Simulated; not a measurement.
# Si: a line through a two-coordinate scan, part 2 of 2

One line of a two-coordinate grid on Si (I4/mmm, No. 139; 8 atoms in the cell): shift of Si1 along [0 1 0] is varied, at shift of Si1 along [0 0 1] = 0.49 Å.

DFT PBEsol, scalar-relativistic, plane waves, PAW. The steps go on from the part before.

### Step 7. Grid point (0.49 Å, 0.49 Å)

input.yaml

```yaml
crystal:
  lattice:
    - [-3.3221878745, -3.3221878745, 1.9186812122]
    - [-3.3221878745, 3.3221878745, -1.9186812122]
    - [3.3221878745, -3.3221878745, -5.7560436367]
  atoms:
    - { symbol: Si, position: [0.5687925568, 0.3836621385, 0.3099155567] }
    - { symbol: Si, position: [0.6425391386, 0.9106347847, 0.9106347847] }
    - { symbol: Si, position: [0.3574608614, 0.0893652153, 0.0893652153] }
    - { symbol: Si, position: [0.3574608614, 0.5893652153, 0.5893652153] }
    - { symbol: Si, position: [0.0, 0.768095646, 0.4106347847] }
    - { symbol: Si, position: [0.0, 0.2680956461, 0.9106347847] }
    - { symbol: Si, position: [0.0, 0.731904354, 0.0893652153] }
    - { symbol: Si, position: [0.0, 0.231904354, 0.5893652153] }
basis:
  ecutwfc: 420
kpoints:
  mp_grid: { grid: [8, 8, 8] }
hamiltonian:
  xc: pbesol
  pseudopotentials: { kind: paw, paw: { folder: soft_1 } }
scf:
  occupations: { method: gaussian, width: 0.03 }
output:
  forces: true
  stress: true
  eigenvalues: true
```

Run with:

```bash
$ dft run input.yaml --threads 2 --pin off --max-ram 4096MiB --backend cpu --events-out ev --progress --plain --runs-dir out
```

What it wrote, cut to the lines that bear on the results:

```text
Warning: <dir> the record states the generating functional pbe (its physics header spells it `PBE`), which answers neither for hamiltonian.xc's functional nor for the pbesol family's — results may be inconsistent (PPs are generated against a specific XC)
Warning: RAYON_NUM_THREADS=2 ignored (pool sized by the plan → 2); use --threads N
[...]
Pseudopotentials: kind: paw
Pseudopotential: Si, paw, valence charge 4, recommended cutoff 420 eV (normal), <dir>
Functional definition: PBEsol
[...]
Crystal: 8 atoms, lattice volume = 169.411 Å³
Basis set: ecut = 420 eV, 3301 PW (Γ), exchange–correlation on 72×72×100 points (8 copies of the dense FFT grid, shifted against one another)
Bands: 24, of which v1, the nominal top of the filled ones, is band 16 counted from 1 (15 counted from 0)
Symmetry: 1 space group operations
Space group: P1 (ITA 1), of the structure as read, at distance tolerance 5.5e-5 Å
k-points: 260 of 512 (time reversal used)
[...]
SCF iter   1: F=—  HF=-4968.227683 eV  |F-HF|=—  |Δ(HF+E_count)|=         —  Δρ=4.85e-2  dr2=4.46e0  ethr=3.10e-3  ⟨swp⟩=9.8  Hψ=46286  notcnv=0
[...]
SCF iter   8: F=-4966.843512 eV  HF=-4966.843512 eV  |F-HF|=4.28e-9  |Δ(HF+E_count)|=   3.81e-7  Δρ=4.37e-6  dr2=8.58e-8  ethr=3.13e-10  ⟨swp⟩=14.9  Hψ=41726  notcnv=0
[...]
SCF converged after 8 iterations
Free energy (F): -4966.843512 eV
[...]
E sigma→0 (E₀):  -4966.843422 eV
Entropy (-TS):   -0.000179 eV (-0.022 meV/atom)
Fermi energy:    6.011731 eV
[...]
--- Forces (eV/Å), atoms counted from 1 ---
  atom   1  Si    -8.48030048    -5.70628729   -14.87563193
  atom   2  Si    -0.18870968    -0.05218684     0.26203136
  atom   3  Si     8.21164786     3.92229816    12.66095337
  atom   4  Si    -0.02747998     0.19395255     1.39807512
  atom   5  Si     0.40237576     0.12536913     0.21355075
  atom   6  Si     0.02241083     0.45715607     0.25904901
  atom   7  Si    -0.03934609    -0.08094660    -0.25740690
  atom   8  Si     0.09941115     1.14064189     0.33932529
[...]
--- Stress (GPa, compression-positive) ---
        5.560827       3.155749      10.859825
        3.155749      -0.905064       4.675015
       10.859825       4.675015      13.796809
  P = ⅓ Tr σ = 6.1509 GPa (61.509 kbar)
--- Band table (eV; the first three rows and the last of 260) ---
[... band rows left out ...]
[...]
```

It took 1.7 min on 2 threads of Arm Neoverse N1, shared host; peak memory 1 GiB.

That is 4.2 eV from the zero.

### Step 8. Grid point (0.98 Å, 0.49 Å)

input.yaml, as its differences from that of step 7:

```diff
@@ -6,3 +6,3 @@
   atoms:
-    - { symbol: Si, position: [0.5687925568, 0.3836621385, 0.3099155567] }
+    - { symbol: Si, position: [0.495045975, 0.4205354294, 0.2730422657] }
     - { symbol: Si, position: [0.6425391386, 0.9106347847, 0.9106347847] }
```

Run with:

```bash
$ dft run input.yaml --threads 2 --pin off --max-ram 4096MiB --backend cpu --events-out ev --progress --plain --runs-dir out
```

What it wrote, cut to the lines that bear on the results:

```text
Warning: <dir> the record states the generating functional pbe (its physics header spells it `PBE`), which answers neither for hamiltonian.xc's functional nor for the pbesol family's — results may be inconsistent (PPs are generated against a specific XC)
Warning: RAYON_NUM_THREADS=2 ignored (pool sized by the plan → 2); use --threads N
[...]
[... 3 set-up lines as earlier in the session ...]
[...]
Crystal: 8 atoms, lattice volume = 169.411 Å³
Basis set: ecut = 420 eV, 3301 PW (Γ), exchange–correlation on 72×72×100 points (8 copies of the dense FFT grid, shifted against one another)
Bands: 24, of which v1, the nominal top of the filled ones, is band 16 counted from 1 (15 counted from 0)
[... 2 set-up lines as earlier in the session ...]
k-points: 260 of 512 (time reversal used)
[...]
SCF iter   1: F=—  HF=-4966.569412 eV  |F-HF|=—  |Δ(HF+E_count)|=         —  Δρ=4.98e-2  dr2=5.13e0  ethr=3.10e-3  ⟨swp⟩=9.6  Hψ=46768  notcnv=0
[...]
SCF iter   9: F=-4965.000195 eV  HF=-4965.000195 eV  |F-HF|=6.73e-9  |Δ(HF+E_count)|=   9.14e-8  Δρ=1.97e-6  dr2=1.15e-8  ethr=3.13e-10  ⟨swp⟩=14.7  Hψ=39315  notcnv=0
[...]
SCF converged after 9 iterations
Free energy (F): -4965.000195 eV
[...]
E sigma→0 (E₀):  -4964.999767 eV
Entropy (-TS):   -0.000858 eV (-0.107 meV/atom)
Fermi energy:    5.857421 eV
[...]
--- Forces (eV/Å), atoms counted from 1 ---
  atom   1  Si   -11.39912336    -1.02926025   -18.16611911
  atom   2  Si    -0.21900774    -0.03053330     0.24758704
  atom   3  Si    10.84151837    -0.80824386    16.34451356
  atom   4  Si     0.22849879     0.25204141     1.33512526
  atom   5  Si     0.66182727     0.59491061     0.13157052
  atom   6  Si    -0.05604772     0.59523545     0.31555943
  atom   7  Si    -0.02324031    -0.16107127    -0.23119861
  atom   8  Si    -0.03441634     0.58692683     0.02297147
[...]
--- Stress (GPa, compression-positive) ---
        6.810565      -1.084494      14.385170
       -1.084494      -1.726477      -1.663532
       14.385170      -1.663532      19.226939
  P = ⅓ Tr σ = 8.1037 GPa (81.037 kbar)
--- Band table (eV; the first three rows and the last of 260) ---
[... band rows left out ...]
[...]
```

Run time: 1.8 min. Hardware: 2 threads of Arm Neoverse N1, shared host; peak memory 1 GiB.

On the map this point reads 6.1 eV.

### Step 9. Changed: mp_grid.grid [3, 3, 3], accuracy high, ecutwfc left out

input.yaml, as its differences from that of step 8:

```diff
@@ -14,6 +14,4 @@
     - { symbol: Si, position: [0.0, 0.231904354, 0.5893652153] }
-basis:
-  ecutwfc: 420
 kpoints:
-  mp_grid: { grid: [8, 8, 8] }
+  mp_grid: { grid: [3, 3, 3] }
 hamiltonian:
@@ -25,3 +23,4 @@
   forces: true
+  eigenvalues: true
   stress: true
-  eigenvalues: true
+accuracy: high
```

Run with:

```bash
$ dft run input.yaml --threads 2 --pin off --max-ram 4096MiB --backend cpu --events-out ev --progress --plain --runs-dir out
```

What it wrote, cut to the lines that bear on the results:

```text
Warning: <dir> the record states the generating functional pbe (its physics header spells it `PBE`), which answers neither for hamiltonian.xc's functional nor for the pbesol family's — results may be inconsistent (PPs are generated against a specific XC)
Warning: RAYON_NUM_THREADS=2 ignored (pool sized by the plan → 2); use --threads N
[...]
[... 3 set-up lines as earlier in the session ...]
[...]
Crystal: 8 atoms, lattice volume = 169.411 Å³
Basis set: ecut = 420 eV, 3301 PW (Γ), exchange–correlation on 80×80×120 points (8 copies of the dense FFT grid, shifted against one another)
Bands: 24, of which v1, the nominal top of the filled ones, is band 16 counted from 1 (15 counted from 0)
[... 2 set-up lines as earlier in the session ...]
k-points: 14 of 27 (time reversal used)
[...]
SCF iter   1: F=—  HF=-4966.541863 eV  |F-HF|=—  |Δ(HF+E_count)|=         —  Δρ=5.00e-2  dr2=5.19e0  ethr=3.10e-3  ⟨swp⟩=10.1  Hψ=2564  notcnv=0
[...]
SCF iter  11: F=-4964.955824 eV  HF=-4964.955824 eV  |F-HF|=1.55e-11  |Δ(HF+E_count)|=  4.79e-10  Δρ=1.15e-7  dr2=3.47e-11  ethr=1.00e-12  ⟨swp⟩=5.3  Hψ=1291  notcnv=0
[...]
SCF converged after 11 iterations
Free energy (F): -4964.955824 eV
[...]
E sigma→0 (E₀):  -4964.954439 eV
Entropy (-TS):   -0.002771 eV (-0.346 meV/atom)
Fermi energy:    5.898992 eV
[...]
--- Forces (eV/Å), atoms counted from 1 ---
  atom   1  Si   -11.41973512    -0.90008166   -18.20994105
  atom   2  Si    -0.17976308    -0.03595880     0.20550201
  atom   3  Si    10.84913303    -0.84967305    16.43609789
  atom   4  Si     0.19942098     0.33302533     1.34545097
  atom   5  Si     0.66352855     0.56029963     0.15104885
  atom   6  Si    -0.06541274     0.59969278     0.28172081
  atom   7  Si    -0.02100762    -0.21578989    -0.20792032
  atom   8  Si    -0.02616376     0.50848577    -0.00195916
[...]
--- Stress (GPa, compression-positive) ---
        6.385525      -1.090227      14.252233
       -1.090227      -1.738004      -2.102838
       14.252233      -2.102838      19.822510
  P = ⅓ Tr σ = 8.1567 GPa (81.567 kbar)
--- Band table (eV; the first three rows and the last of 14) ---
[... band rows left out ...]
[...]
```

Run time: 7.9 s. Hardware: 2 threads of Arm Neoverse N1, shared host; peak memory 0.35 GiB.

| run | ending | energy change | pressure (GPa) | gap (eV) | force (eV/Å) | cycles | time |
| --- | --- | --- | --- | --- | --- | --- | --- |
| step 8 | converged | 0 | 8.1 | 0.00 | 21.47 | 9 | 1.8 min |
| variant | converged | +5.5 meV/atom | 8.2 | 0.01 | 21.51 | 11 | 7.9 s |

Changing the k-point mesh and accuracy level moves the energy by +5.5 meV/atom, and the largest force goes from 21.47 to 21.51 eV/Å. Cost: 11 SCF cycles against 9, 7.9 s against 1.8 min. These settings are too coarse to quote as the system's properties.

### Step 10. The line in numbers

What follows sums up all 2 parts.

| shift of Si1 along [0 1 0] (Å) | step | energy (eV) | slope (eV per Å) | pressure (GPa) | largest force on an atom (eV/Å) |
| --- | --- | --- | --- | --- | --- |
| −0.98 | 3 | 14.0 | −46.8 | 20.0 | 49.2 |
| −0.49 | 4 | 2.5 | −8.3 | 3.8 | 8.4 |
| 0.00 | 5 | 1.7 | 3.2 | 2.6 | 8.7 |
| 0.49 | 7 | 4.2 | 5.7 | 6.2 | 18.0 |
| 0.98 | 8 | 6.1 | 1.0 | 8.1 | 21.5 |

Energies count from the relaxed crystal. Slopes come from the forces (and the stress, where the cell changes), not from differences of energies.

| run | outcome |
| --- | --- |
| step 6, run with occupations.width 0.15, ecutwfc left out (against step 5) | 0.0 meV/atom |
| step 9, run with mp_grid.grid [3, 3, 3], accuracy high, ecutwfc left out (against step 8) | +5.5 meV/atom; the largest force goes from 21.47 to 21.51 eV/Å |

**Reading.** The lowest point computed on the line is at 0.00 Å, 1.7 eV from the zero. A fit to energies and slopes at the lowest point and its two neighbours puts the minimum at −0.196 Å, with a curvature of about 20 eV per Å². The highest point computed, at −0.98 Å, lies 12.3 eV above the lowest. This is one cut through a surface in two coordinates; the map's lowest point lies off it. A rigid map gives upper bounds: relaxing the other coordinates can only lower a point. The host is rigid and the atom is kept to this plane, so wells and barriers of the map are not those of diffusion. The gap on the mesh closes on part of the grid. Where forces pass 15 eV/Å atoms stand far too close, the PAW spheres overlap strongly and those numbers are rough.
